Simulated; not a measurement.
**C₄H₁₀Br₂F₂In₂: a spread of methods and bases**

How do the results and run time of C₄H₁₀Br₂F₂In₂ respond when the settings are drawn wide?

Program: an electronic-structure code, Gaussian basis. Level of theory: the settings change from run to run. These are calculated values, not measurements.

1 further run of the same task is left out (for a known fault of the program).

### 1 The relaxed structure

The structure was relaxed beforehand with PBE0-D4 in a triple-zeta def2 set. In takes a core potential in def2 sets; no spin-orbit term is included.

SMILES `C[CH2][In@-]1([F])[Br+][In@@-]([F])([CH2]C)[Br+]1`, 20 atoms, charge 0, spin multiplicity 1.

Atoms are counted from 1 here; the program's logs count them from 0.

Bond lengths: C1–C2 1.519 Å, C1–H11 1.095 Å, C1–H12 1.092 Å, C1–H13 1.092 Å, C2–In3 2.142 Å, C2–H14 1.092 Å, C2–H15 1.092 Å, In3–F4 1.945 Å, In3–Br5 2.698 Å, In3–Br10 2.697 Å, Br5–In6 2.671 Å, In6–F7 1.955 Å, In6–C8 2.138 Å, In6–Br10 2.673 Å, C8–C9 1.520 Å, C8–H16 1.092 Å, C8–H17 1.092 Å, C9–H18 1.094 Å and more. Angles: C2–C1–H11 110.0°, C2–C1–H12 111.9°, C2–C1–H13 112.2°, H11–C1–H12 107.3°, H11–C1–H13 107.8°, H12–C1–H13 107.4°, C1–C2–In3 112.9°, C1–C2–H14 111.9°, C1–C2–H15 112.5°, In3–C2–H14 104.9°, In3–C2–H15 106.4°, H14–C2–H15 107.7°, C2–In3–F4 134.0°, C2–In3–Br5 112.0°, C2–In3–Br10 111.1°, F4–In3–Br5 100.2°, F4–In3–Br10 100.8°, Br5–In3–Br10 89.6° and more.

### 2 r2SCANh/def2-mTZVP

This run has atoms shaken by 0.03 Å.

Input file in.yaml:

```yaml
crystal:
  periodic: [false, false, false]
  atoms:
    - {symbol: C, position_ang: [0.484179, -2.299149, -2.532931]}
    - {symbol: C, position_ang: [0.201304, -1.047052, -3.294017]}
    - {symbol: In, position_ang: [0.521517, 0.659716, -2.033901]}
    - {symbol: F, position_ang: [1.213920, 2.507848, -2.428595]}
    - {symbol: Br, position_ang: [-1.590510, 1.317071, -0.606527]}
    - {symbol: In, position_ang: [-0.536179, -0.204176, 1.266813]}
    - {symbol: F, position_ang: [-0.973533, -1.962259, 0.541046]}
    - {symbol: C, position_ang: [-0.727971, 0.606289, 3.262513]}
    - {symbol: C, position_ang: [-0.232659, 2.114601, 3.264915]}
    - {symbol: Br, position_ang: [1.805089, 0.094080, 0.225842]}
    - {symbol: H, position_ang: [0.299453, -3.136542, -3.198047]}
    - {symbol: H, position_ang: [1.534283, -2.424289, -2.261094]}
    - {symbol: H, position_ang: [-0.156357, -2.486080, -1.695299]}
    - {symbol: H, position_ang: [-0.768747, -1.014605, -3.614710]}
    - {symbol: H, position_ang: [0.835469, -0.930733, -4.156268]}
    - {symbol: H, position_ang: [-1.768914, 0.581606, 3.541851]}
    - {symbol: H, position_ang: [-0.074758, -0.026271, 3.922382]}
    - {symbol: H, position_ang: [-0.250143, 2.535432, 4.269738]}
    - {symbol: H, position_ang: [-0.764522, 2.823449, 2.639213]}
    - {symbol: H, position_ang: [0.841528, 2.180115, 3.030205]}
basis:
  gaussian: {orbitals: def2-mTZVP}
hamiltonian: {xc: {name: r2SCANh}}
output: {forces: true}
```

Started as:

```bash
$ dft run in.yaml --threads 11 --pin off --events-out ev --progress --plain --max-ram 166912MiB --backend cuda --devices 0, --max-vram 75GiB
```

What it wrote:

```text
Functional definition: r2SCANh
  name "r2SCANh"
  cite "Bursch, Neugebauer, Ehlert & Grimme, J. Chem. Phys. 156, 134105 (2022) doi:10.1063/5.0086040"
  cite "Furness, Kaplan, Ning, Perdew & Sun, J. Phys. Chem. Lett. 11, 8208 (2020) doi:10.1021/acs.jpclett.0c02405"
  cite "Furness, Kaplan, Ning, Perdew & Sun, J. Phys. Chem. Lett. 11, 9248 (2020) doi:10.1021/acs.jpclett.0c03077"
  parent r2scan
  parameter a = 0.1
  parameter k0 = 0.174
  parameter k1 = 0.065
  parameter a1 = 4.9479
  exchange = (1 - a)*r2scan_x(k0 = k0, k1 = k1, a1 = a1) + a*exact_x
  correlation = r2scan_c
2867 factors; integrals over basis functions are off by at most 1.0e-3 eV
mean field evaluation 1: about -160166.3121 eV, gradient 1.1e2 eV
mean field evaluation 2: about -160110.0512 eV, gradient 2.0e2 eV
mean field evaluation 4: about -160190.6233 eV, gradient 1.7e1 eV
mean field evaluation 8: about -160191.2625 eV, gradient 1.3e0 eV
mean field evaluation 16: about -160191.2653 eV, gradient 3.0e-4 eV
mean field -160191.26528583 eV, -5886.9204177148 hartree, gradient 4.0e-5 eV, S^2 0.000000; 0 other end points of the search recorded, 0 dependent functions left out
the calculation of the forces begins
reference -160191.26531128 eV, -5886.9204186501 hartree; 82, 82 occupied and 206, 206 virtual orbitals, 2867 factors
Total energy: -160191.26531128 eV, -5886.9204186501 hartree
Atom 0 at     0.484179    -2.299149    -2.532931 Å, force     0.591945    -1.055290    -0.664917 eV/Å
Atom 1 at     0.201304    -1.047052    -3.294017 Å, force     2.202386     0.464533     1.059505 eV/Å
Atom 2 at     0.521517     0.659716    -2.033901 Å, force     0.355008     0.982455    -0.693935 eV/Å
Atom 3 at     1.213920     2.507848    -2.428595 Å, force    -0.230072    -0.769622     0.184712 eV/Å
Atom 4 at    -1.590510     1.317071    -0.606527 Å, force    -0.517510     0.261822     0.003804 eV/Å
Atom 5 at    -0.536179    -0.204176     1.266813 Å, force    -0.428298     0.231006     0.953648 eV/Å
Atom 6 at    -0.973533    -1.962259     0.541046 Å, force    -0.115586    -0.407255    -0.228144 eV/Å
Atom 7 at    -0.727971     0.606289     3.262513 Å, force     1.292758     1.287002    -0.199115 eV/Å
Atom 8 at    -0.232659     2.114601     3.264915 Å, force     0.847673    -1.046706     0.584696 eV/Å
Atom 9 at     1.805089     0.094080     0.225842 Å, force     0.788810    -0.013558    -0.064286 eV/Å
Atom 10 at     0.299453    -3.136542    -3.198047 Å, force    -0.102360    -0.368753    -0.307047 eV/Å
Atom 11 at     1.534283    -2.424289    -2.261094 Å, force    -0.093730     0.239652     0.312313 eV/Å
Atom 12 at    -0.156357    -2.486080    -1.695299 Å, force    -0.199879     0.233618     0.723353 eV/Å
Atom 13 at    -0.768747    -1.014605    -3.614710 Å, force    -2.652214     0.216810    -0.787576 eV/Å
Atom 14 at     0.835469    -0.930733    -4.156268 Å, force     0.352481     0.028911    -0.333071 eV/Å
Atom 15 at    -1.768914     0.581606     3.541851 Å, force    -0.257462    -0.349196     0.303148 eV/Å
Atom 16 at    -0.074758    -0.026271     3.922382 Å, force    -0.849607     0.642618    -0.438946 eV/Å
Atom 17 at    -0.250143     2.535432     4.269738 Å, force    -0.398548    -0.158543     0.281045 eV/Å
Atom 18 at    -0.764522     2.823449     2.639213 Å, force    -0.243113    -0.296709    -0.329965 eV/Å
Atom 19 at     0.841528     2.180115     3.030205 Å, force    -0.342681    -0.122795    -0.359221 eV/Å
Dipole moment:    -0.130356    -0.290975     0.374948 e Å
```

Run time: 2.3 s. Hardware: 1 × H100 with 11 threads of AMD EPYC 7R13, shared host; peak host memory 1.2 GiB.

Largest force 2.775 eV/Å, dipole 2.36 D.

### 3 PBE/def2-TZVPP

This run has charge +1, multiplicity 2, restricted open-shell orbitals.

Input file in.yaml:

```yaml
crystal:
  periodic: [false, false, false]
  atoms:
    - {symbol: C, position_ang: [0.494508, -2.325498, -2.549812]}
    - {symbol: C, position_ang: [0.225249, -1.023941, -3.285571]}
    - {symbol: In, position_ang: [0.546491, 0.706649, -2.065731]}
    - {symbol: F, position_ang: [1.253312, 2.486797, -2.406702]}
    - {symbol: Br, position_ang: [-1.635321, 1.330935, -0.605892]}
    - {symbol: In, position_ang: [-0.566485, -0.210062, 1.295299]}
    - {symbol: F, position_ang: [-1.028781, -1.952256, 0.538799]}
    - {symbol: C, position_ang: [-0.691323, 0.661913, 3.243560]}
    - {symbol: C, position_ang: [-0.185511, 2.095013, 3.255698]}
    - {symbol: Br, position_ang: [1.857517, 0.067407, 0.203314]}
    - {symbol: H, position_ang: [0.294521, -3.175945, -3.209404]}
    - {symbol: H, position_ang: [1.534648, -2.402340, -2.225818]}
    - {symbol: H, position_ang: [-0.133249, -2.435478, -1.663383]}
    - {symbol: H, position_ang: [-0.813977, -0.948027, -3.612091]}
    - {symbol: H, position_ang: [0.860295, -0.902796, -4.165447]}
    - {symbol: H, position_ang: [-1.737780, 0.593186, 3.547247]}
    - {symbol: H, position_ang: [-0.112614, 0.016939, 3.907799]}
    - {symbol: H, position_ang: [-0.257519, 2.517889, 4.262354]}
    - {symbol: H, position_ang: [-0.764009, 2.737935, 2.588758]}
    - {symbol: H, position_ang: [0.860029, 2.161668, 2.947030]}
basis:
  gaussian: {orbitals: def2-TZVPP}
total_charge: 1
magnetization: {spin_polarized: false, initial_magnetization: 1}
hamiltonian: {xc: {name: PBE}}
output: {forces: true}
```

The command is unchanged.

What it wrote:

```text
Functional definition: PBE
  name "PBE"
  cite "Perdew, Burke & Ernzerhof, Phys. Rev. Lett. 77, 3865 (1996) doi:10.1103/PhysRevLett.77.3865"
  parent pbe
  parameter kappa = 0.804
  parameter beta = 0.06672455060314922
  exchange = pbe_x(kappa = kappa, mu = beta*pi^2/3)
  correlation = pbe_c(beta = beta)
3150 factors; their error is unknown
mean field evaluation 1: about -160106.6067 eV, gradient 1.5e2 eV
mean field evaluation 2: about -159664.6854 eV, gradient 4.1e2 eV
mean field evaluation 4: about -160131.4703 eV, gradient 9.8e1 eV
mean field evaluation 8: about -160153.7780 eV, gradient 1.6e1 eV
mean field evaluation 16: about -160154.5475 eV, gradient 2.5e-1 eV
mean field evaluation 32: about -160154.4543 eV, gradient 2.5e-3 eV
mean field evaluation 64: about -160154.4329 eV, gradient 1.5e0 eV
mean field evaluation 96: about -160154.2417 eV, gradient 1.7e0 eV
mean field evaluation 128: about -160145.3613 eV, gradient 2.7e1 eV
mean field -160154.45432708 eV, -5885.5676399322 hartree, gradient 1.7e-5 eV, S^2 0.750000; 12 other end points of the search recorded, 0 dependent functions left out
the calculation of the forces begins
reference -160154.45441159 eV, -5885.5676430377 hartree; 82, 81 occupied and 440, 441 virtual orbitals, 3150 factors
Total energy: -160154.45441159 eV, -5885.5676430377 hartree
Atom 0 at     0.494508    -2.325498    -2.549812 Å, force     0.158104     0.936109     0.494552 eV/Å
Atom 1 at     0.225249    -1.023941    -3.285571 Å, force    -0.228506    -1.813884    -0.638298 eV/Å
Atom 2 at     0.546491     0.706649    -2.065731 Å, force     0.128036     0.687492     0.481331 eV/Å
Atom 3 at     1.253312     2.486797    -2.406702 Å, force     0.041924     0.056171    -0.086386 eV/Å
Atom 4 at    -1.635321     1.330935    -0.605892 Å, force    -0.095519    -0.012544    -0.095678 eV/Å
Atom 5 at    -0.566485    -0.210062     1.295299 Å, force     0.002027    -0.264405    -0.431911 eV/Å
Atom 6 at    -1.028781    -1.952256     0.538799 Å, force    -0.053432    -0.143000    -0.027354 eV/Å
Atom 7 at    -0.691323     0.661913     3.243560 Å, force     0.107839     1.073135     1.245705 eV/Å
Atom 8 at    -0.185511     2.095013     3.255698 Å, force    -0.003319    -0.450314    -0.739031 eV/Å
Atom 9 at     1.857517     0.067407     0.203314 Å, force     0.095878    -0.036907    -0.036415 eV/Å
Atom 10 at     0.294521    -3.175945    -3.209404 Å, force    -0.108247    -0.220121    -0.374324 eV/Å
Atom 11 at     1.534648    -2.402340    -2.225818 Å, force     0.230478    -0.142342    -0.061369 eV/Å
Atom 12 at    -0.133249    -2.435478    -1.663383 Å, force    -0.214134    -0.145697     0.083867 eV/Å
Atom 13 at    -0.813977    -0.948027    -3.612091 Å, force    -0.321192     0.321131     0.144369 eV/Å
Atom 14 at     0.860295    -0.902796    -4.165447 Å, force     0.356952     0.384830    -0.056082 eV/Å
Atom 15 at    -1.737780     0.593186     3.547247 Å, force    -0.356592    -0.150294    -0.256388 eV/Å
Atom 16 at    -0.112614     0.016939     3.907799 Å, force     0.253126    -0.362689    -0.117350 eV/Å
Atom 17 at    -0.257519     2.517889     4.262354 Å, force    -0.069686     0.027579     0.384288 eV/Å
Atom 18 at    -0.764009     2.737935     2.588758 Å, force    -0.163925     0.197901    -0.000690 eV/Å
Atom 19 at     0.860029     2.161668     2.947030 Å, force     0.240187     0.057847     0.087163 eV/Å
Dipole moment:    -0.152693    -0.356063     0.360454 e Å
```

It took 10 s on 1 × H100 with 11 threads of AMD EPYC 7R13, shared host; peak host memory 1.4 GiB.

Largest force 1.936 eV/Å.

### 4 wB97/def2-TZVPD

Edit in.yaml of step 3 so:

```diff
@@ -24,6 +24,4 @@
 basis:
-  gaussian: {orbitals: def2-TZVPP}
-total_charge: 1
-magnetization: {spin_polarized: false, initial_magnetization: 1}
-hamiltonian: {xc: {name: PBE}}
+  gaussian: {orbitals: def2-TZVPD}
+hamiltonian: {xc: {name: wB97}}
 output: {forces: true}
```

Same command.

What it wrote:

```text
Functional definition: wB97
  name "wB97"
  cite "Chai & Head-Gordon, J. Chem. Phys. 128, 084106 (2008) doi:10.1063/1.2834918"
  cite "Becke, J. Chem. Phys. 107, 8554 (1997) doi:10.1063/1.475007"
  parameter omega = 0.4/bohr
  parameter cx1 = 1.13116
  parameter cx2 = -2.74915
  parameter cx3 = 12.0900
  parameter cx4 = -5.71642
  parameter css1 = -2.55352
  parameter css2 = 11.8926
  parameter css3 = -26.9452
  parameter css4 = 17.0927
  parameter cos1 = 3.99051
  parameter cos2 = -17.0066
  parameter cos3 = 1.07292
  parameter cos4 = 8.88211
  # The coefficients of nought are those of the uniform gas.
  exchange = spin_sum(e_x_unif_sr(omega)*poly(b97_u_x, 1, cx1, cx2, cx3, cx4)) + exact_x_lr(omega)
  correlation = spin_sum(e_c_pw_same_spin*poly(b97_u_same, 1, css1, css2, css3, css4))
      + integral(e_c_pw_opposite_spin*poly(b97_u_opposite, 1, cos1, cos2, cos3, cos4))
3302 factors; their error is unknown
1345 factors; integrals over basis functions are off by at most 3.9e-5 eV
mean field evaluation 1: about -160193.2174 eV, gradient 7.6e1 eV
mean field evaluation 2: about -160191.8335 eV, gradient 9.3e1 eV
mean field evaluation 4: about -160204.4932 eV, gradient 3.7e0 eV
mean field evaluation 8: about -160204.5122 eV, gradient 2.8e-1 eV
mean field evaluation 16: about -160204.4409 eV, gradient 1.3e-3 eV
mean field -160204.44092047 eV, -5887.4046133572 hartree, gradient 4.6e-5 eV, S^2 0.000000; 0 other end points of the search recorded, 0 dependent functions left out
the calculation of the forces begins
reference -160204.44089504 eV, -5887.4046124227 hartree; 82, 82 occupied and 462, 462 virtual orbitals, 3302 factors
Total energy: -160204.44089504 eV, -5887.4046124227 hartree
Atom 0 at     0.494508    -2.325498    -2.549812 Å, force     0.025939    -0.197772    -0.011780 eV/Å
Atom 1 at     0.225249    -1.023941    -3.285571 Å, force     0.027536     0.457077     0.076860 eV/Å
Atom 2 at     0.546491     0.706649    -2.065731 Å, force    -0.052936    -0.220893    -0.062196 eV/Å
Atom 3 at     1.253312     2.486797    -2.406702 Å, force     0.029982     0.080441    -0.014514 eV/Å
Atom 4 at    -1.635321     1.330935    -0.605892 Å, force     0.048155    -0.031166     0.011892 eV/Å
Atom 5 at    -0.566485    -0.210062     1.295299 Å, force     0.032146     0.206020     0.183332 eV/Å
Atom 6 at    -1.028781    -1.952256     0.538799 Å, force    -0.021098    -0.093549    -0.047627 eV/Å
Atom 7 at    -0.691323     0.661913     3.243560 Å, force    -0.057952    -0.336635    -0.282303 eV/Å
Atom 8 at    -0.185511     2.095013     3.255698 Å, force     0.039683     0.164450     0.082939 eV/Å
Atom 9 at     1.857517     0.067407     0.203314 Å, force    -0.053672    -0.002026    -0.022125 eV/Å
Atom 10 at     0.294521    -3.175945    -3.209404 Å, force     0.002798    -0.007041     0.019601 eV/Å
Atom 11 at     1.534648    -2.402340    -2.225818 Å, force     0.039311     0.006810     0.018350 eV/Å
Atom 12 at    -0.133249    -2.435478    -1.663383 Å, force    -0.041438     0.005483     0.067959 eV/Å
Atom 13 at    -0.813977    -0.948027    -3.612091 Å, force    -0.016142    -0.049074    -0.041543 eV/Å
Atom 14 at     0.860295    -0.902796    -4.165447 Å, force    -0.015080    -0.055364    -0.037388 eV/Å
Atom 15 at    -1.737780     0.593186     3.547247 Å, force    -0.001993     0.024912     0.059369 eV/Å
Atom 16 at    -0.112614     0.016939     3.907799 Å, force    -0.006409     0.025661     0.057651 eV/Å
Atom 17 at    -0.257519     2.517889     4.262354 Å, force     0.005683     0.011134    -0.007770 eV/Å
Atom 18 at    -0.764009     2.737935     2.588758 Å, force    -0.024778     0.017238    -0.032781 eV/Å
Atom 19 at     0.860029     2.161668     2.947030 Å, force     0.040262    -0.005704    -0.017925 eV/Å
Dipole moment:    -0.145252    -0.207549     0.367446 e Å
```

Wall time 4.1 s (1 × H100 with 11 threads of AMD EPYC 7R13, shared host); peak host memory 1.4 GiB.

Largest force 0.464 eV/Å, dipole 2.14 D.

### 5 BLYP/def2-TZVPP

Set apart from the defaults: charge -1, multiplicity 2, a grid of angular degree 11, finite nuclei, high accuracy.

Edit in.yaml of step 4 so:

```diff
@@ -24,4 +24,6 @@
 basis:
-  gaussian: {orbitals: def2-TZVPD}
-hamiltonian: {xc: {name: wB97}}
-output: {forces: true}
+  gaussian: {orbitals: def2-TZVPP, final_grid: {core_spheres: 5, valence_spheres: 4, degree: 11}, nuclear_model: gaussian}
+total_charge: -1
+magnetization: {spin_polarized: true, initial_magnetization: 1}
+hamiltonian: {xc: {name: BLYP}}
+accuracy: high
```

The command is unchanged.

What it wrote:

```text
Functional definition: BLYP
  name "BLYP"
  cite "Becke, Phys. Rev. A 38, 3098 (1988) doi:10.1103/PhysRevA.38.3098"
  cite "Lee, Yang & Parr, Phys. Rev. B 37, 785 (1988) doi:10.1103/PhysRevB.37.785"
  parameter beta = 0.0042
  parameter a = 0.04918
  parameter b = 0.132
  parameter c = 0.2533
  parameter d = 0.349
  exchange = b88_x(beta = beta)
  correlation = lyp_c(a = a, b = b, c = c, d = d)
9424 factors; integrals over basis functions are off by at most 2.4e-7 eV
mean field evaluation 1: about -160161.5103 eV, gradient 8.1e1 eV
mean field evaluation 2: about -160027.3360 eV, gradient 1.7e2 eV
mean field evaluation 4: about -160187.2890 eV, gradient 2.8e1 eV
mean field evaluation 8: about -160191.0846 eV, gradient 1.2e0 eV
mean field evaluation 16: about -160191.0972 eV, gradient 9.1e-3 eV
mean field evaluation 32: about -160191.0972 eV, gradient 3.9e-7 eV
mean field -160191.09723448 eV, -5886.9142419417 hartree, gradient 9.4e-8 eV, S^2 0.751071; 3 other end points of the search recorded, 0 dependent functions left out
reference -160191.09734299 eV, -5886.9142459293 hartree; 83, 82 occupied and 439, 440 virtual orbitals, 9424 factors
Total energy: -160191.09734299 eV, -5886.9142459293 hartree
```

It took 10 s on 1 × H100 with 11 threads of AMD EPYC 7R13, shared host; peak host memory 2.4 GiB.

⟨S²⟩ 0.751.

### 6 rPW86-PBE/x2c-TZVPPall

Options: charge +1, multiplicity 2, the search for lower states set to light.

Edit in.yaml of step 5 so:

```diff
@@ -24,6 +24,7 @@
 basis:
-  gaussian: {orbitals: def2-TZVPP, final_grid: {core_spheres: 5, valence_spheres: 4, degree: 11}, nuclear_model: gaussian}
-total_charge: -1
+  gaussian: {orbitals: x2c-TZVPPall}
+total_charge: 1
 magnetization: {spin_polarized: true, initial_magnetization: 1}
-hamiltonian: {xc: {name: BLYP}}
-accuracy: high
+hamiltonian: {xc: {name: rPW86-PBE}}
+scf: {lower_state_search: light}
+output: {forces: true}
```

Launched as before.

What it wrote:

```text
Functional definition: rPW86-PBE
  name "rPW86-PBE"
  cite "Murray, Lee & Langreth, J. Chem. Theory Comput. 5, 2754 (2009) doi:10.1021/ct900365q"
  cite "Perdew, Burke & Ernzerhof, Phys. Rev. Lett. 77, 3865 (1996) doi:10.1103/PhysRevLett.77.3865"
  parent pbe
  exchange = rpw86_x
  correlation = pbe_c
3484 factors; their error is unknown
mean field evaluation 1: about -471756.3458 eV, gradient 1.1e2 eV
mean field evaluation 2: about -471283.2052 eV, gradient 3.0e2 eV
mean field evaluation 4: about -471781.6484 eV, gradient 7.7e1 eV
mean field evaluation 8: about -471805.7457 eV, gradient 1.5e1 eV
mean field evaluation 16: about -471807.3203 eV, gradient 2.3e-1 eV
mean field evaluation 32: about -471807.2588 eV, gradient 3.3e-4 eV
mean field evaluation 64: about -471805.9574 eV, gradient 6.1e0 eV
mean field -471807.25875909 eV, -17338.5969569504 hartree, gradient 1.1e-5 eV, S^2 0.753434; 8 other end points of the search recorded, 0 dependent functions left out
the calculation of the forces begins
reference -471807.25892900 eV, -17338.5969631944 hartree; 110, 109 occupied and 432, 433 virtual orbitals, 3484 factors
Total energy: -471807.25892900 eV, -17338.5969631944 hartree
Relativity: scalar
Atom 0 at     0.494508    -2.325498    -2.549812 Å, force     0.193534     0.675202     0.586897 eV/Å
Atom 1 at     0.225249    -1.023941    -3.285571 Å, force    -0.343859    -1.914959    -1.001104 eV/Å
Atom 2 at     0.546491     0.706649    -2.065731 Å, force     0.107633     0.629057     0.462916 eV/Å
Atom 3 at     1.253312     2.486797    -2.406702 Å, force     0.171809     0.379132    -0.151618 eV/Å
Atom 4 at    -1.635321     1.330935    -0.605892 Å, force    -0.327412     0.137734    -0.140353 eV/Å
Atom 5 at    -0.566485    -0.210062     1.295299 Å, force     0.005374    -0.209982    -0.349743 eV/Å
Atom 6 at    -1.028781    -1.952256     0.538799 Å, force    -0.134669    -0.458178    -0.167253 eV/Å
Atom 7 at    -0.691323     0.661913     3.243560 Å, force    -0.003561     0.986355     1.606260 eV/Å
Atom 8 at    -0.185511     2.095013     3.255698 Å, force     0.076431    -0.193148    -0.683885 eV/Å
Atom 9 at     1.857517     0.067407     0.203314 Å, force     0.364081    -0.065803     0.037756 eV/Å
Atom 10 at     0.294521    -3.175945    -3.209404 Å, force    -0.086703    -0.118822    -0.298088 eV/Å
Atom 11 at     1.534648    -2.402340    -2.225818 Å, force     0.114808    -0.126278    -0.085928 eV/Å
Atom 12 at    -0.133249    -2.435478    -1.663383 Å, force    -0.139999    -0.127895    -0.003226 eV/Å
Atom 13 at    -0.813977    -0.948027    -3.612091 Å, force    -0.183932     0.307455     0.173915 eV/Å
Atom 14 at     0.860295    -0.902796    -4.165447 Å, force     0.268819     0.369523     0.050109 eV/Å
Atom 15 at    -1.737780     0.593186     3.547247 Å, force    -0.220907    -0.143840    -0.282921 eV/Å
Atom 16 at    -0.112614     0.016939     3.907799 Å, force     0.171738    -0.279554    -0.192338 eV/Å
Atom 17 at    -0.257519     2.517889     4.262354 Å, force    -0.061731    -0.022169     0.266158 eV/Å
Atom 18 at    -0.764009     2.737935     2.588758 Å, force    -0.095319     0.125461     0.062750 eV/Å
Atom 19 at     0.860029     2.161668     2.947030 Å, force     0.123866     0.050709     0.109694 eV/Å
Dipole moment:    -0.154487    -0.349978     0.356290 e Å
```

It took 12 s on 1 × H100 with 11 threads of AMD EPYC 7R13, shared host; peak host memory 1.7 GiB.

Largest force 2.188 eV/Å, ⟨S²⟩ 0.753.

(Continued in part 2 of 2.)
